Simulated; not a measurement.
# H4O3SeTi: one molecule under many settings, part 2 of 2

Gaussian basis; the settings change from run to run. Earlier steps stand in the parts before.

## 6. wB97M-V/pcseg-2

Set apart from the defaults: a grid of angular degree 47.

in.yaml reads:

```yaml
crystal:
  periodic: [false, false, false]
  atoms:
    - {symbol: O, position_ang: [-0.225133, 1.196671, -1.418167]}
    - {symbol: Ti, position_ang: [0.259223, 0.038521, -0.141137]}
    - {symbol: O, position_ang: [2.025198, -0.224538, -0.131074]}
    - {symbol: O, position_ang: [-0.650841, -1.483472, -0.311962]}
    - {symbol: Se, position_ang: [-0.223114, 0.952537, 2.081129]}
    - {symbol: H, position_ang: [-0.963933, 1.183777, -2.028506]}
    - {symbol: H, position_ang: [2.562304, -1.005249, 0.011544]}
    - {symbol: H, position_ang: [-1.128332, -2.073079, 0.271527]}
    - {symbol: H, position_ang: [-1.566970, 1.368631, 1.649546]}
basis:
  gaussian: {orbitals: pcseg-2, final_grid: {core_spheres: 20, valence_spheres: 16, degree: 47}}
hamiltonian: {xc: {name: wB97M-V}}
output: {forces: true}
```

Command:

```console
dft run in.yaml --threads 4 --pin off --events-out ev --progress --plain --max-ram 11315MiB
```

The program printed, cut to the lines that bear on the results:

```text
Functional definition: wB97M-V
  name "wB97M-V"
  cite "Mardirossian & Head-Gordon, J. Chem. Phys. 144, 214110 (2016) doi:10.1063/1.4952647"
  cite "Becke, J. Chem. Phys. 107, 8554 (1997) doi:10.1063/1.475007"
  cite "Vydrov & Van Voorhis, J. Chem. Phys. 133, 244103 (2010) doi:10.1063/1.3521275"
  # Of w^i u^j: cxij and so on, Table III.
[...]
  gx(w, u) = 1 - cx + cx01*u + cx10*w
  gss(w, u) = css00 + css04*u^4 + css10*w + css20*w^2 + css43*w^4*u^3
  gos(w, u) = cos00 + cos10*w + (cos20 + cos21*u)*w^2 + (cos60 + cos61*u)*w^6
[...]
      + integral(e_c_pw_mod_opposite_spin*gos(b97_w_opposite, b97_u_opposite)) + vv10(b, c)
1523 factors; their error is unknown
290 factors; integrals over basis functions are off by at most 2.5e-5 eV
[...]
Total energy: -94673.36707486 eV, -3479.1820680881 hartree
Atom 0 at    -0.225133     1.196671    -1.418167 Å, force    -0.073982     0.015888    -0.089023 eV/Å
Atom 1 at     0.259223     0.038521    -0.141137 Å, force    -0.002847     0.066285     0.093516 eV/Å
Atom 2 at     2.025198    -0.224538    -0.131074 Å, force     0.087056    -0.087634    -0.004254 eV/Å
Atom 3 at    -0.650841    -1.483472    -0.311962 Å, force    -0.067020    -0.078862     0.042365 eV/Å
Atom 4 at    -0.223114     0.952537     2.081129 Å, force    -0.080685     0.024099    -0.037125 eV/Å
Atom 5 at    -0.963933     1.183777    -2.028506 Å, force     0.045604     0.027063     0.020672 eV/Å
Atom 6 at     2.562304    -1.005249     0.011544 Å, force    -0.002762     0.055352    -0.008339 eV/Å
Atom 7 at    -1.128332    -2.073079     0.271527 Å, force     0.018983     0.006234    -0.042601 eV/Å
Atom 8 at    -1.566970     1.368631     1.649546 Å, force     0.075652    -0.028425     0.024789 eV/Å
Dipole moment:    -0.259775    -0.542125    -0.234134 e Å
```

It took 12 s on 4 threads of Arm Neoverse V2, shared host; peak memory 1 GiB.

Largest force 0.124 eV/Å, dipole 3.10 D.

## 7. RPA/cc-pVTZ-DK

This run has high accuracy, the search for lower states set to light.

Changes to in.yaml since step 6:

```diff
@@ -13,4 +13,6 @@
 basis:
-  gaussian: {orbitals: pcseg-2, final_grid: {core_spheres: 20, valence_spheres: 16, degree: 47}}
-hamiltonian: {xc: {name: wB97M-V}}
-output: {forces: true}
+  gaussian: {orbitals: cc-pVTZ-DK}
+hamiltonian: {xc: {name: HF}}
+correlation: {method: rpa}
+accuracy: high
+scf: {lower_state_search: light}
```

Same command.

The program printed:

```text
Functional definition: HF
  name "HF"
  cite "Fock, Z. Phys. 61, 126 (1930) doi:10.1007/BF01340294"
  parent pbe
  exchange = exact_x
  correlation = 0
4526 factors; integrals over basis functions are off by at most 5.8e-9 eV
mean field evaluation 1: about -95453.9046 eV, gradient 7.4e1 eV
mean field evaluation 2: about -95454.0337 eV, gradient 7.4e1 eV
mean field evaluation 4: about -95463.4455 eV, gradient 9.4e0 eV
mean field evaluation 8: about -95463.6670 eV, gradient 7.0e-1 eV
mean field evaluation 16: about -95463.6713 eV, gradient 1.9e-8 eV
mean field -95463.67126097 eV, -3508.2252112400 hartree, gradient 2.5e-8 eV, S^2 0.000000; 0 other end points of the search recorded, 0 dependent functions left out
17 core orbitals not correlated: weight in the atoms' cores, before any rotation towards them, 1.000 or more for the frozen orbitals, at most 0.000 for the correlated occupied ones
reference -95463.67126097 eV, -3508.2252112400 hartree; 25, 25 occupied and 215, 215 virtual orbitals, 4526 factors
Total energy: -95505.68185326 eV, -3509.7690720309 hartree
Relativity: scalar
```

Run time: 28 s. Hardware: 4 threads of Arm Neoverse V2, shared host; peak memory 2.3 GiB.

## 8. LC-wPBE/def2-mTZVPP

Options: finite nuclei, a point charge of 0.50 e beside it.

Changes to in.yaml since step 7:

```diff
@@ -13,6 +13,3 @@
 basis:
-  gaussian: {orbitals: cc-pVTZ-DK}
-hamiltonian: {xc: {name: HF}}
-correlation: {method: rpa}
-accuracy: high
-scf: {lower_state_search: light}
+  gaussian: {orbitals: def2-mTZVPP, nuclear_model: gaussian, point_charges: [{charge: 0.50, position_ang: [6.130, -0.189, -0.767]}]}
+hamiltonian: {xc: {name: LC-wPBE}}
```

Same command.

The program printed, cut to the lines that bear on the results:

```text
Functional definition: LC-wPBE
  name "LC-wPBE"
  cite "Vydrov & Scuseria, J. Chem. Phys. 125, 234109 (2006) doi:10.1063/1.2409292"
  cite "Heyd & Scuseria, J. Chem. Phys. 120, 7274 (2004) doi:10.1063/1.1668634"
  cite "Ernzerhof & Perdew, J. Chem. Phys. 109, 3313 (1998) doi:10.1063/1.476928"
  cite "Perdew, Burke & Ernzerhof, Phys. Rev. Lett. 77, 3865 (1996) doi:10.1103/PhysRevLett.77.3865"
  parent pbe
[...]
1397 factors; their error is unknown
498 factors; integrals over basis functions are off by at most 1.3e-5 eV
[...]
mean field -94661.03374069 eV, -3478.7288264171 hartree, gradient 4.0e-5 eV, S^2 0.000000; 0 other end points of the search recorded, 0 dependent functions left out
reference -94661.03374069 eV, -3478.7288264173 hartree; 42, 42 occupied and 119, 119 virtual orbitals, 1397 factors
Total energy: -94661.03374069 eV, -3478.7288264173 hartree
```

It took 2 s on 4 threads of Arm Neoverse V2, shared host.

## 9. PBE0-DH/cc-pVDZ

Set apart from the defaults: charge -1, multiplicity 2.

Changes to in.yaml since step 8:

```diff
@@ -13,3 +13,5 @@
 basis:
-  gaussian: {orbitals: def2-mTZVPP, nuclear_model: gaussian, point_charges: [{charge: 0.50, position_ang: [6.130, -0.189, -0.767]}]}
-hamiltonian: {xc: {name: LC-wPBE}}
+  gaussian: {orbitals: cc-pVDZ}
+total_charge: -1
+magnetization: {spin_polarized: true, initial_magnetization: 1}
+hamiltonian: {xc: {name: PBE0-DH}}
```

Same command.

The program printed, cut to the lines that bear on the results:

```text
Functional definition: PBE0-DH
  name "PBE0-DH"
  cite "Brémond & Adamo, J. Chem. Phys. 135, 024106 (2011) doi:10.1063/1.3604569"
  cite "Perdew, Burke & Ernzerhof, Phys. Rev. Lett. 77, 3865 (1996) doi:10.1103/PhysRevLett.77.3865"
[...]
1352 factors; integrals over basis functions are off by at most 1.2e-3 eV
[...]
mean field -94648.31614621 eV, -3478.2614634405 hartree, gradient 2.1e-6 eV, S^2 0.752844; 8 other end points of the search recorded, 0 dependent functions left out
17 core orbitals not correlated: weight in the atoms' cores, before any rotation towards them, 1.000 or more for the frozen orbitals, at most 0.000 for the correlated occupied ones
reference -94648.31618511 eV, -3478.2614648699 hartree; 26, 25 occupied and 89, 90 virtual orbitals, 1352 factors
second order -34.46009801 eV of doubles, -0.00000000 eV of singles
Total energy: -94652.62369736 eV, -3478.4197630254 hartree
```

Run time: 19 s. Hardware: 4 threads of Arm Neoverse V2, shared host; peak memory 0.83 GiB.

⟨S²⟩ 0.753.

## 10. revPBE0/ANO-RCC-VTZP

Options: unrestricted orbitals, D3(BJ) with three-body dispersion.

Changes to in.yaml since step 9:

```diff
@@ -13,5 +13,5 @@
 basis:
-  gaussian: {orbitals: cc-pVDZ}
-total_charge: -1
-magnetization: {spin_polarized: true, initial_magnetization: 1}
-hamiltonian: {xc: {name: PBE0-DH}}
+  gaussian: {orbitals: ANO-RCC-VTZP}
+magnetization: {spin_polarized: true, initial_magnetization: 0}
+hamiltonian: {xc: {name: revPBE0}, dispersion: d3bjatm}
+output: {forces: true}
```

Same command.

The program printed, cut to the lines that bear on the results:

```text
Functional definition: revPBE0
  name "revPBE0"
  cite "Zhang & Yang, Phys. Rev. Lett. 80, 890 (1998) doi:10.1103/PhysRevLett.80.890"
  cite "Adamo & Barone, J. Chem. Phys. 110, 6158 (1999) doi:10.1063/1.478522"
  cite "Perdew, Burke & Ernzerhof, Phys. Rev. Lett. 77, 3865 (1996) doi:10.1103/PhysRevLett.77.3865"
[...]
1953 factors; their error is unknown
[...]
mean field -95564.38737336 eV, -3511.9264601026 hartree, gradient 2.3e-5 eV, S^2 0.000000; 0 other end points of the search recorded, 0 dependent functions left out
[...]
reference -95564.38744445 eV, -3511.9264627152 hartree; 42, 42 occupied and 206, 206 virtual orbitals, 1953 factors
Total energy: -95564.81356599 eV, -3511.9421223930 hartree
Relativity: scalar
Atom 0 at    -0.225133     1.196671    -1.418167 Å, force    -0.089871     0.088372    -0.164132 eV/Å
Atom 1 at     0.259223     0.038521    -0.141137 Å, force    -0.067621     0.001981     0.100658 eV/Å
Atom 2 at     2.025198    -0.224538    -0.131074 Å, force     0.196311    -0.083838     0.002660 eV/Å
Atom 3 at    -0.650841    -1.483472    -0.311962 Å, force    -0.110135    -0.172387     0.023246 eV/Å
Atom 4 at    -0.223114     0.952537     2.081129 Å, force    -0.029684     0.029476     0.022859 eV/Å
Atom 5 at    -0.963933     1.183777    -2.028506 Å, force     0.077169    -0.006357     0.078330 eV/Å
Atom 6 at     2.562304    -1.005249     0.011544 Å, force    -0.073538     0.081627    -0.011133 eV/Å
Atom 7 at    -1.128332    -2.073079     0.271527 Å, force     0.060473     0.080567    -0.051693 eV/Å
Atom 8 at    -1.566970     1.368631     1.649546 Å, force     0.036897    -0.019440    -0.000795 eV/Å
Dipole moment:    -0.244135    -0.515844    -0.198092 e Å
```

Wall time 18 s (4 threads of Arm Neoverse V2, shared host); peak memory 1.5 GiB.

Largest force 0.213 eV/Å, dipole 2.90 D, ⟨S²⟩ 0.000.

## 11. All runs side by side

| level | charge | multiplicity | geometry | functions | energy (eV) | time |
| --- | --- | --- | --- | --- | --- | --- |
| B97/STO-3G | 1 | 2 | shaken | 55 | -93596.971 | 17 s |
| revPBE0/def2-TZVP | 0 | 1 | shaken | 210 | -94666.182 | 4 s |
| wB97/cc-pVDZ | 0 | 1 | shaken | 132 | -94679.391 | 5 s |
| PBE-QIDH/def2-mTZVP | 0 | 3 | relaxed | 153 | -94640.155 | 30 s |
| wB97M-V/pcseg-2 | 0 | 1 | relaxed | 245 | -94673.367 | 12 s |
| RPA/cc-pVTZ-DK | 0 | 1 | relaxed | 257 | -95505.682 | 28 s |
| LC-wPBE/def2-mTZVPP | 0 | 1 | relaxed, point charge | 161 | -94661.034 | 2 s |
| PBE0-DH/cc-pVDZ | -1 | 2 | relaxed | 132 | -94652.624 | 19 s |
| revPBE0/ANO-RCC-VTZP | 0 | 1 | relaxed | 248 | -95564.814 | 18 s |

## 12. Outcome

The summary covers parts 1 to 2.

| quantity | value |
| --- | --- |
| runs | 9 |
| quickest | LC-wPBE/def2-mTZVPP, 2 s |
| slowest | PBE-QIDH/def2-mTZVP, 30 s |
| spread of total energies, same state and geometry | 891.4 eV |
| dipole, same state and geometry | 2.90 to 3.10 D |

In words: Run time spans a factor of 15, from LC-wPBE/def2-mTZVPP to PBE-QIDH/def2-mTZVP. The jobs differ in tasks and options as well as level. The totals spread over 891 eV; they can't be compared across methods or bases. Some of these runs are scalar-relativistic and others not, which shifts the totals of all-electron atoms past neon by several eV an atom and more; core potentials, where a basis has them, take the core out of the total altogether. At the PBE0-D4/def2-TZVP geometry and in the same state, the sound runs without point charges leave forces up to 0.21 eV/Å (revPBE0/ANO-RCC-VTZP), against 9.6 eV/Å where the atoms were moved.
